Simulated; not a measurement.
# C: an energy map of one atom and further scans, part 2 of 2

Aim: for C, map the energy of atom 1 (C) over a plane and see what random moves of the atoms cost.

DFT PBE+D3(BJ), scalar-relativistic, plane waves, PAW. The steps go on from the part before.

### 12 Changed: ecutrho_ratio 8

Input file input.yaml:

```yaml
crystal:
  lattice:
    - [1.2324394249, 0.7115492337, 6.934659454]
    - [-1.2324394249, 0.7115492337, 6.934659454]
    - [0.0, -1.4230984675, 6.934659454]
  atoms:
    - { symbol: C, position: [0.1865561614, 0.1865561614, -0.1296552676] }
    - { symbol: C, position: [0.9188476483, 0.9188476483, 0.9188476483] }
    - { symbol: C, position: [0.2521616043, 0.2521616043, 0.2521616043] }
    - { symbol: C, position: [0.7478383957, 0.7478383957, 0.7478383957] }
basis:
  ecutwfc: 420
  ecutrho_ratio: 8
kpoints:
  mp_grid: { grid: [18, 18, 18] }
hamiltonian:
  xc: pbe
  dispersion: d3bj
scf:
  occupations: { method: gaussian, width: 0.03 }
output:
  forces: true
  eigenvalues: true
  stress: true
```

Run with:

```console
> dft run input.yaml --threads 2 --pin off --max-ram 5120MiB --backend cpu --events-out ev --progress --plain --runs-dir out
```

Standard output (excerpt; [...] marks lines left out):

```text
Warning: RAYON_NUM_THREADS=2 ignored (pool sized by the plan → 2); use --threads N
[...]
Pseudopotentials: kind: paw
Pseudopotential: C, paw, valence charge 4, recommended cutoff 420 eV (normal), C.paw
Functional definition: PBE
[...]
Crystal: 4 atoms, lattice volume = 36.488 Å³
Basis set: ecut = 420 eV, 695 PW (Γ), FFT grids on a1−a3, a2−a3, a3, exchange–correlation on 48×48×144 points (8 copies of the dense FFT grid, shifted against one another)
Bands: 12, of which v1, the nominal top of the filled ones, is band 8 counted from 1 (7 counted from 0)
Symmetry: 2 space group operations
Space group: Cm (ITA 8), of the structure as read, at distance tolerance 3.3e-5 Å
k-points: 1550 of 5832 (time reversal used)
[...]
SCF iter   1: F=—  HF=-1001.534384 eV  |F-HF|=—  |Δ(HF+E_count)|=         —  Δρ=1.01e-2  dr2=2.31e-2  ethr=1.77e-3  ⟨swp⟩=6.2  Hψ=111392  notcnv=0
[...]
SCF iter   6: F=-1001.531542 eV  HF=-1001.531542 eV  |F-HF|=3.93e-8  |Δ(HF+E_count)|=   1.35e-7  Δρ=1.33e-5  dr2=7.75e-8  ethr=6.25e-10  ⟨swp⟩=6.3  Hψ=95321  notcnv=0
[...]
SCF converged after 6 iterations
Free energy (F): -1001.531542 eV
[...]
E sigma→0 (E₀):  -1001.531419 eV
Entropy (-TS):   -0.000246 eV (-0.062 meV/atom)
Fermi energy:    6.732850 eV
[...]
--- Forces (eV/Å), atoms counted from 1 ---
  atom   1  C      0.00000000    -6.45045501     0.02699566
  atom   2  C      0.00000000    -0.00871747    -0.02165031
  atom   3  C      0.00000000     0.00512357    -0.00834966
  atom   4  C      0.00000000     6.45403060     0.00312717
[...]
--- Stress (GPa, compression-positive) ---
       45.094607       0.000000       0.000000
        0.000000      19.815815      -0.022362
        0.000000      -0.022362      -0.587450
  P = ⅓ Tr σ = 21.4410 GPa (214.410 kbar)
--- Band table (eV; the first three rows and the last of 1550) ---
  k-point 0: bands = ["-13.2779", "-12.7783", "-2.1594", "-1.9925", "-0.2974", "3.6898", "3.6900", "7.6251", "10.5014", "11.5113", "15.0662", "15.0665"]
[...]
```

Run time: 26 s. Hardware: 2 threads of Intel Xeon at 2.70GHz, shared host; peak memory 1.1 GiB.

| run | ending | energy change | pressure (GPa) | gap (eV) | force (eV/Å) | cycles | time |
| --- | --- | --- | --- | --- | --- | --- | --- |
| step 11 | converged | 0 | 21.4 | 0.00 | 6.45 | 6 | 30 s |
| variant | converged | 0.0 meV/atom | 21.4 | 0.00 | 6.45 | 6 | 26 s |

Changing the numerical grids leaves the energy as it was (0.0 meV/atom).

### 13 Point p = -0.450, q = -0.225

Input file input.yaml:

```yaml
crystal:
  lattice:
    - [1.2324394249, 0.7115492337, 6.934659454]
    - [-1.2324394249, 0.7115492337, 6.934659454]
    - [0.0, -1.4230984675, 6.934659454]
  atoms:
    - { symbol: C, position: [-0.1541143068, 0.2110152005, 0.1865561614] }
    - { symbol: C, position: [0.9188476483, 0.9188476483, 0.9188476483] }
    - { symbol: C, position: [0.2521616043, 0.2521616043, 0.2521616043] }
    - { symbol: C, position: [0.7478383957, 0.7478383957, 0.7478383957] }
basis:
  ecutwfc: 420
kpoints:
  mp_grid: { grid: [18, 18, 18] }
hamiltonian:
  xc: pbe
  dispersion: d3bj
scf:
  occupations: { method: gaussian, width: 0.03 }
output:
  forces: true
  stress: true
  eigenvalues: true
```

Run with:

```console
> dft run input.yaml --threads 2 --pin off --max-ram 5120MiB --backend cpu --events-out ev --progress --plain --runs-dir out
```

Standard output (excerpt; [...] marks lines left out):

```text
Warning: RAYON_NUM_THREADS=2 ignored (pool sized by the plan → 2); use --threads N
[...]
[... 3 set-up lines as earlier in the session ...]
[...]
Crystal: 4 atoms, lattice volume = 36.488 Å³
Basis set: ecut = 420 eV, 695 PW (Γ), FFT grids on a1−a3, a2−a3, a3, exchange–correlation on 36×36×96 points (8 copies of the dense FFT grid, shifted against one another)
Bands: 12, of which v1, the nominal top of the filled ones, is band 8 counted from 1 (7 counted from 0)
[... 2 set-up lines as earlier in the session ...]
k-points: 2920 of 5832 (time reversal used)
[...]
SCF iter   1: F=—  HF=-1001.160925 eV  |F-HF|=—  |Δ(HF+E_count)|=         —  Δρ=9.80e-3  dr2=3.12e-2  ethr=1.77e-3  ⟨swp⟩=6.3  Hψ=210582  notcnv=0
[...]
SCF iter  10: F=-1001.155556 eV  HF=-1001.155556 eV  |F-HF|=8.30e-10  |Δ(HF+E_count)|=   2.75e-8  Δρ=1.99e-6  dr2=1.23e-9  ethr=6.25e-10  ⟨swp⟩=4.3  Hψ=110694  notcnv=0
[...]
SCF converged after 10 iterations
Free energy (F): -1001.155556 eV
[...]
E sigma→0 (E₀):  -1001.155318 eV
Entropy (-TS):   -0.000476 eV (-0.119 meV/atom)
Fermi energy:    6.664243 eV
[...]
--- Forces (eV/Å), atoms counted from 1 ---
  atom   1  C      6.89026488    -0.24906477     0.02926296
  atom   2  C     -0.00697714    -0.00328388    -0.02176422
  atom   3  C      0.01092648     0.00273455    -0.00935105
  atom   4  C     -6.89421471     0.24961393     0.00184843
[...]
--- Stress (GPa, compression-positive) ---
       32.833526     -13.453729      -0.003135
      -13.453724      41.844589       0.066892
       -0.003135       0.066892      -0.637838
  P = ⅓ Tr σ = 24.6801 GPa (246.801 kbar)
--- Band table (eV; the first three rows and the last of 2920) ---
  k-point 0: bands = ["-13.2369", "-12.8239", "-2.4743", "-2.0060", "-0.3318", "3.6351", "3.6357", "7.2269", "10.5900", "12.4456", "15.0127", "15.0130"]
[...]
```

Wall time 60 s (2 threads of Intel Xeon at 2.70GHz, shared host); peak memory 1.7 GiB.

### 14 At p = -0.450, q = 0.225

Edit input.yaml of step 13 so:

```diff
@@ -6,3 +6,3 @@
   atoms:
-    - { symbol: C, position: [-0.1541143068, 0.2110152005, 0.1865561614] }
+    - { symbol: C, position: [-0.0487104971, 0.3164190102, -0.024251458] }
     - { symbol: C, position: [0.9188476483, 0.9188476483, 0.9188476483] }
```

Run with:

```console
> dft run input.yaml --threads 2 --pin off --max-ram 5120MiB --backend cpu --events-out ev --progress --plain --runs-dir out
```

Standard output (excerpt; [...] marks lines left out):

```text
[...]
SCF converged after 9 iterations
Free energy (F): -991.741096 eV
[...]
E sigma→0 (E₀):  -991.741083 eV
Entropy (-TS):   -0.000025 eV (-0.006 meV/atom)
Fermi energy:    6.366523 eV
[...]
--- Forces (eV/Å), atoms counted from 1 ---
  atom   1  C     65.89906053   -41.07684556    -0.01845668
  atom   2  C      0.00731273    -0.00386216    -0.01298129
  atom   3  C      0.00396752    -0.00292508    -0.00445754
  atom   4  C    -65.91034811    41.08364038     0.03588449
[...]
--- Stress (GPa, compression-positive) ---
      205.081365    -120.906405      -0.322594
     -120.906405      80.659658       0.204910
       -0.322594       0.204910      -0.804918
  P = ⅓ Tr σ = 94.9787 GPa (949.787 kbar)
--- Band table (eV; the first three rows and the last of 2920) ---
  k-point 0: bands = ["-13.2172", "-12.5353", "-2.2796", "-0.7052", "-0.5548", "3.2999", "3.3001", "6.0936", "10.6955", "12.5010", "14.6755", "14.6763"]
[...]
```

It took 59 s on 2 threads of Intel Xeon at 2.70GHz, shared host; peak memory 1.7 GiB.

### 15 Results of the scan

Energy above the undisturbed cell in eV/cell; points alike by symmetry are filled in, and a dash was not computed:

```
 p \ q  -0.450  -0.225  0.000   0.225   0.450
-0.450   5.329   3.168  5.440  12.582  22.161
-0.225       –       –      –       –       –
 0.000   9.090       –  0.000       –   2.792
 0.225       –       –      –       –       –
 0.450   5.329   3.168  5.440  12.582  22.161
```

Pressure in GPa:

```
 p \ q  -0.450  -0.225  0.000  0.225  0.450
-0.450    47.6    24.7   45.9   95.0  151.8
-0.225       –       –      –      –      –
 0.000    72.0       –    0.0      –   21.4
 0.225       –       –      –      –      –
 0.450    47.6    24.7   45.9   95.0  151.8
```

Gap on the mesh in eV:

| p \ q | -0.450 | -0.225 | 0.000 | 0.225 | 0.450 |
| --- | --- | --- | --- | --- | --- |
| -0.450 | 0.00 | 0.00 | 0.00 | 0.00 | 0.00 |
| -0.225 | – | – | – | – | – |
| 0.000 | 0.00 | – | 0.25 | – | 0.00 |
| 0.225 | – | – | – | – | – |
| 0.450 | 0.00 | 0.00 | 0.00 | 0.00 | 0.00 |

### 16 Setting up rattled cells

All atoms are moved at random with no net shift, in some cells together with a random strain.

### 17 rms move = 0.056 Å

Input file input.yaml:

```yaml
crystal:
  lattice:
    - [1.2324394249, 0.7115492337, 6.934659454]
    - [-1.2324394249, 0.7115492337, 6.934659454]
    - [0.0, -1.4230984675, 6.934659454]
  atoms:
    - { symbol: C, position: [0.0556718895, 0.1074726635, 0.0782974726] }
    - { symbol: C, position: [0.9312790751, 0.8839660746, 0.9403731174] }
    - { symbol: C, position: [0.250472233, 0.2537635327, 0.2546729832] }
    - { symbol: C, position: [0.7625768024, 0.7547977292, 0.7266564267] }
basis:
  ecutwfc: 420
kpoints:
  mp_grid: { grid: [18, 18, 18] }
hamiltonian:
  xc: pbe
  dispersion: d3bj
scf:
  occupations: { method: gaussian, width: 0.03 }
output:
  forces: true
  stress: true
  eigenvalues: true
```

Run with:

```console
> dft run input.yaml --threads 2 --pin off --max-ram 5120MiB --backend cpu --events-out ev --progress --plain --runs-dir out
```

Standard output (excerpt; [...] marks lines left out):

```text
Warning: RAYON_NUM_THREADS=2 ignored (pool sized by the plan → 2); use --threads N
[...]
[... 3 set-up lines as earlier in the session ...]
[...]
Crystal: 4 atoms, lattice volume = 36.488 Å³
Basis set: ecut = 420 eV, 695 PW (Γ), FFT grids on a1−a3, a2−a3, a3, exchange–correlation on 36×36×96 points (8 copies of the dense FFT grid, shifted against one another)
Bands: 12, of which v1, the nominal top of the filled ones, is band 8 counted from 1 (7 counted from 0)
[... 2 set-up lines as earlier in the session ...]
k-points: 2920 of 5832 (time reversal used)
[...]
SCF iter   1: F=—  HF=-1003.976143 eV  |F-HF|=—  |Δ(HF+E_count)|=         —  Δρ=2.80e-3  dr2=3.19e-3  ethr=1.77e-3  ⟨swp⟩=6.4  Hψ=204737  notcnv=0
[...]
SCF iter   6: F=-1003.976503 eV  HF=-1003.976503 eV  |F-HF|=2.84e-8  |Δ(HF+E_count)|=   5.64e-8  Δρ=8.35e-6  dr2=1.29e-8  ethr=6.25e-10  ⟨swp⟩=3.5  Hψ=151715  notcnv=0
[...]
SCF converged after 6 iterations
Free energy (F): -1003.976503 eV
[...]
E sigma→0 (E₀):  -1003.976503 eV
Fermi energy:    6.619223 eV
[...]
--- Forces (eV/Å), atoms counted from 1 ---
  atom   1  C      3.56057934     1.94530204     0.28327141
  atom   2  C     -3.69148232     2.43447886     0.36880763
  atom   3  C      3.69196441    -2.43346308    -0.37421272
  atom   4  C     -3.56106503    -1.94632377    -0.27782301
[...]
--- Stress (GPa, compression-positive) ---
        4.574036      -6.906315       0.127278
       -6.906310       3.694845      -0.459583
        0.127277      -0.459582      -0.029007
  P = ⅓ Tr σ = 2.7466 GPa (27.466 kbar)
--- Band table (eV; the first three rows and the last of 2920) ---
  k-point 0: bands = ["-13.0092", "-12.7714", "-1.7862", "-0.1126", "2.3746", "2.5289", "4.7762", "4.9443", "10.6572", "13.3303", "13.5172", "16.3615"]
[...]
```

Run time: 50 s. Hardware: 2 threads of Intel Xeon at 2.70GHz, shared host; peak memory 1.7 GiB.

### 18 Changed: occupations.method methfessel_paxton, occupations.width 0.005

Edit input.yaml of step 17 so:

```diff
@@ -18,6 +18,6 @@
 scf:
-  occupations: { method: gaussian, width: 0.03 }
+  occupations: { method: methfessel_paxton, width: 0.005 }
 output:
   forces: true
+  eigenvalues: true
   stress: true
-  eigenvalues: true
```

Run with:

```console
> dft run input.yaml --threads 2 --pin off --max-ram 5120MiB --backend cpu --events-out ev --progress --plain --runs-dir out
```

Standard output (excerpt; [...] marks lines left out):

```text
Warning: RAYON_NUM_THREADS=2 ignored (pool sized by the plan → 2); use --threads N
[...]
[... 3 set-up lines as earlier in the session ...]
[...]
Crystal: 4 atoms, lattice volume = 36.488 Å³
Basis set: ecut = 420 eV, 695 PW (Γ), FFT grids on a1−a3, a2−a3, a3, exchange–correlation on 36×36×96 points (8 copies of the dense FFT grid, shifted against one another)
Bands: 12, of which v1, the nominal top of the filled ones, is band 8 counted from 1 (7 counted from 0)
[... 2 set-up lines as earlier in the session ...]
k-points: 2920 of 5832 (time reversal used)
[...]
SCF iter   1: F=—  HF=-1003.976145 eV  |F-HF|=—  |Δ(HF+E_count)|=         —  Δρ=2.80e-3  dr2=3.19e-3  ethr=1.77e-3  ⟨swp⟩=6.1  Hψ=208131  notcnv=0
[...]
Free energy (F): -1003.976503 eV
[...]
E sigma→0 (E₀):  -1003.976503 eV
Fermi energy:    6.619114 eV
Step filling:    the computed levels leave a gap of 0.3292 eV = 65.8 smearing widths at the electron count; against every level under it full and every level over it empty, smearing changes F+E_penalty+E_count by +0.00e0 meV and its σ→0 estimate by +0.00e0 meV
[...]
--- Forces (eV/Å), atoms counted from 1 ---
  atom   1  C      3.56057955     1.94530225     0.28326983
  atom   2  C     -3.69148274     2.43447901     0.36880775
  atom   3  C      3.69196427    -2.43346315    -0.37421243
  atom   4  C     -3.56106510    -1.94632387    -0.27782476
[...]
--- Stress (GPa, compression-positive) ---
        4.574039      -6.906316       0.127278
       -6.906311       3.694848      -0.459583
        0.127276      -0.459582      -0.029007
  P = ⅓ Tr σ = 2.7466 GPa (27.466 kbar)
--- Band table (eV; the first three rows and the last of 2920) ---
  k-point 0: bands = ["-13.0092", "-12.7714", "-1.7862", "-0.1126", "2.3746", "2.5289", "4.7762", "4.9443", "10.6572", "13.3303", "13.5172", "16.3615"]
[...]
```

Run time: 60 s. Hardware: 2 threads of Intel Xeon at 2.70GHz, shared host; peak memory 1.7 GiB.

| run | ending | energy change | pressure (GPa) | gap (eV) | force (eV/Å) | cycles | time |
| --- | --- | --- | --- | --- | --- | --- | --- |
| step 17 | converged | 0 | 2.7 | 0.33 | 4.44 | 6 | 50 s |
| variant | converged | 0.0 meV/atom (σ→0) | 2.7 | 0.33 | 4.44 | 6 | 60 s |

The changed input (smearing) leaves the energy the same to the digits printed.

### 19 Point rms move = 0.081 Å

Input file input.yaml:

```yaml
crystal:
  lattice:
    - [1.220152493, 0.6924030487, 7.1248246228]
    - [-1.1635861425, 0.7152082864, 7.1124315629]
    - [0.0480330905, -1.452868104, 7.1232717844]
  atoms:
    - { symbol: C, position: [0.0842449596, 0.0841645037, 0.0806368927] }
    - { symbol: C, position: [0.8984023303, 0.9083542206, 0.9520403575] }
    - { symbol: C, position: [0.2748621543, 0.23939516, 0.2268980145] }
    - { symbol: C, position: [0.7424905559, 0.7680861157, 0.7404247353] }
basis:
  ecutwfc: 420
kpoints:
  mp_grid: { grid: [18, 18, 18] }
hamiltonian:
  xc: pbe
  dispersion: d3bj
scf:
  occupations: { method: gaussian, width: 0.03 }
output:
  forces: true
  stress: true
  eigenvalues: true
```

Run with:

```console
> dft run input.yaml --threads 2 --pin off --max-ram 5120MiB --backend cpu --events-out ev --progress --plain --runs-dir out
```

Standard output (excerpt; [...] marks lines left out):

```text
Warning: RAYON_NUM_THREADS=2 ignored (pool sized by the plan → 2); use --threads N
[...]
[... 3 set-up lines as earlier in the session ...]
[...]
Crystal: 4 atoms, lattice volume = 36.600 Å³
Basis set: ecut = 420 eV, 699 PW (Γ), FFT grids on a1−a2, a1−a3, a2, exchange–correlation on 32×36×100 points (8 copies of the dense FFT grid, shifted against one another)
Bands: 12, of which v1, the nominal top of the filled ones, is band 8 counted from 1 (7 counted from 0)
[... 2 set-up lines as earlier in the session ...]
k-points: 2920 of 5832 (time reversal used)
[...]
SCF iter   1: F=—  HF=-1003.484609 eV  |F-HF|=—  |Δ(HF+E_count)|=         —  Δρ=3.29e-3  dr2=3.38e-3  ethr=1.77e-3  ⟨swp⟩=6.5  Hψ=210332  notcnv=0
[...]
SCF iter   6: F=-1003.485749 eV  HF=-1003.485749 eV  |F-HF|=5.22e-8  |Δ(HF+E_count)|=   5.76e-7  Δρ=1.35e-5  dr2=3.26e-8  ethr=6.25e-10  ⟨swp⟩=3.5  Hψ=151667  notcnv=0
[...]
SCF converged after 6 iterations
Free energy (F): -1003.485749 eV
[...]
E sigma→0 (E₀):  -1003.485749 eV
Fermi energy:    6.552201 eV
[...]
--- Forces (eV/Å), atoms counted from 1 ---
  atom   1  C     -2.10776329     0.22975463     0.19685929
  atom   2  C      4.58563713     6.10433645    -1.71896309
  atom   3  C     -4.58528479    -6.10587026     1.75701105
  atom   4  C      2.10743943    -0.22818170    -0.23483459
[...]
--- Stress (GPa, compression-positive) ---
       49.802376      15.800218       2.946541
       15.800215      -0.477041       3.415039
        2.946550       3.415049      -1.731683
  P = ⅓ Tr σ = 15.8646 GPa (158.646 kbar)
--- Band table (eV; the first three rows and the last of 2920) ---
  k-point 0: bands = ["-13.3005", "-13.0993", "-1.9517", "-0.5227", "2.0661", "2.9685", "4.1656", "5.6635", "10.1975", "12.0112", "14.3109", "15.6799"]
[...]
```

It took 49 s on 2 threads of Intel Xeon at 2.70GHz, shared host; peak memory 1.7 GiB.

### 20 Variant: mp_grid.grid [9, 9, 9], mixing.algorithm msr1, mixing.beta 0.3

Edit input.yaml of step 19 so:

```diff
@@ -13,3 +13,3 @@
 kpoints:
-  mp_grid: { grid: [18, 18, 18] }
+  mp_grid: { grid: [9, 9, 9] }
 hamiltonian:
@@ -19,5 +19,6 @@
   occupations: { method: gaussian, width: 0.03 }
+  mixing: { algorithm: msr1, beta: 0.3 }
 output:
   forces: true
+  eigenvalues: true
   stress: true
-  eigenvalues: true
```

Run with:

```console
> dft run input.yaml --threads 2 --pin off --max-ram 5120MiB --backend cpu --events-out ev --progress --plain --runs-dir out
```

Standard output (excerpt; [...] marks lines left out):

```text
Warning: RAYON_NUM_THREADS=2 ignored (pool sized by the plan → 2); use --threads N
[...]
[... 3 set-up lines as earlier in the session ...]
[...]
Crystal: 4 atoms, lattice volume = 36.600 Å³
Basis set: ecut = 420 eV, 699 PW (Γ), FFT grids on a1−a2, a1−a3, a2, exchange–correlation on 32×36×100 points (8 copies of the dense FFT grid, shifted against one another)
Bands: 12, of which v1, the nominal top of the filled ones, is band 8 counted from 1 (7 counted from 0)
[... 2 set-up lines as earlier in the session ...]
k-points: 365 of 729 (time reversal used)
[...]
SCF iter   1: F=—  HF=-1003.484173 eV  |F-HF|=—  |Δ(HF+E_count)|=         —  Δρ=3.27e-3  dr2=3.43e-3  ethr=1.77e-3  ⟨swp⟩=6.6  Hψ=26338  notcnv=0
[...]
SCF iter   6: F=-1003.485295 eV  HF=-1003.485295 eV  |F-HF|=5.18e-8  |Δ(HF+E_count)|=   9.82e-7  Δρ=1.48e-5  dr2=3.97e-8  ethr=6.25e-10  ⟨swp⟩=3.5  Hψ=19151  notcnv=0
[...]
SCF converged after 6 iterations
Free energy (F): -1003.485295 eV
[...]
E sigma→0 (E₀):  -1003.485295 eV
Fermi energy:    6.580366 eV
[...]
--- Forces (eV/Å), atoms counted from 1 ---
  atom   1  C     -1.94698911     0.30115986     0.19593861
  atom   2  C      4.65708044     6.16853697    -1.71615369
  atom   3  C     -4.65470336    -6.17010436     1.75799994
  atom   4  C      1.94465970    -0.29952203    -0.23772722
[...]
--- Stress (GPa, compression-positive) ---
       49.823111      15.263435       2.945544
       15.263431      -0.582571       3.446010
        2.945550       3.446016      -1.650189
  P = ⅓ Tr σ = 15.8635 GPa (158.635 kbar)
--- Band table (eV; the first three rows and the last of 365) ---
  k-point 0: bands = ["-13.2966", "-13.1029", "-1.9514", "-0.5229", "2.0537", "2.9811", "4.1747", "5.6552", "10.1975", "12.0003", "14.3244", "15.6801"]
[...]
```

It took 6 s on 2 threads of Intel Xeon at 2.70GHz, shared host; peak memory 0.48 GiB.

| run | ending | energy change | pressure (GPa) | gap (eV) | force (eV/Å) | cycles | time |
| --- | --- | --- | --- | --- | --- | --- | --- |
| step 19 | converged | 0 | 15.9 | 0.35 | 7.84 | 6 | 49 s |
| variant | converged | +0.1 meV/atom | 15.9 | 0.51 | 7.93 | 6 | 6 s |

Changing the k-point mesh and mixing moves the energy by +0.1 meV/atom, and the gap on the mesh goes from 0.35 to 0.51 eV and the largest force goes from 7.84 to 7.93 eV/Å. The energy is not variational in the mesh, so the sign tells nothing. A gap read on a mesh depends on which points the mesh holds, and a coarse mesh shifts the density too. Cost: 6 s against 49 s.

### 21 Results of the scan

The scan, with free energies counted from the undisturbed cell:

| rms move (Å) | ΔE (meV/atom) | largest force (eV/Å) | shortest distance (Å) | pressure (GPa) | gap on the mesh (eV) |
| --- | --- | --- | --- | --- | --- |
| 0.000 | 0.0 | 0.00 | 1.42 | 0.0 | 0.25 |
| 0.056 | 86.7 | 4.44 | 1.35 | 2.7 | 0.33 |
| 0.081 | 209.4 | 7.84 | 1.29 | 15.9 | 0.35 |
| 0.378 | 12226.8 | 145.90 | 0.81 | 323.8 | 0.55 |

### 22 Results

This closing draws on all 2 parts.

| quantity | value |
| --- | --- |
| highest point (energy map of one atom) | 22.161 eV/cell at (p, q) = (-0.450, 0.450) |
| lowest point away from the origin (energy map of one atom) | 2.792 eV/cell at (0.000, 0.450) |
| costliest cell (rattled cells) | 12226.8 meV/atom at an rms move of 0.378 Å |
| step 5, run with total_charge 10 (against step 4) | converged, 14 SCF cycles; not a sound result |
| step 8, run with occupations.method tetrahedron_uncorrected, ecutwfc left out, width left out (against step 7) | +1.6 meV/atom; the largest force goes from 32.97 to 32.81 eV/Å |
| step 10, run with ecutwfc 800 eV, chi_scale 0.0 (against step 9) | -4.9 meV/atom; the largest force goes from 58.38 to 58.33 eV/Å |
| step 12, run with ecutrho_ratio 8 (against step 11) | 0.0 meV/atom |
| step 18, run with occupations.method methfessel_paxton, occupations.width 0.005 (against step 17) | 0.0 meV/atom |
| step 20, run with mp_grid.grid [9, 9, 9], mixing.algorithm msr1, mixing.beta 0.3 (against step 19) | +0.1 meV/atom; the gap on the mesh goes from 0.35 to 0.51 eV; the largest force goes from 7.84 to 7.93 eV/Å |

What this shows: Energy map of one atom: no computed point lies below the origin. The gap on the mesh runs from 0.00 to 0.25 eV over the map. Rattled cells: the cost runs from 86.7 to 12226.8 meV/atom. Energy over the square of the rms move lies between 27.9 and 85.6 eV/Å² per atom; a harmonic solid under isotropic random moves would keep it roughly constant, while strain and close contacts change it. The gap on the mesh stays between 0.25 and 0.55 eV. Where forces pass 15 eV/Å atoms stand far too close, the PAW spheres overlap strongly and those numbers are rough.
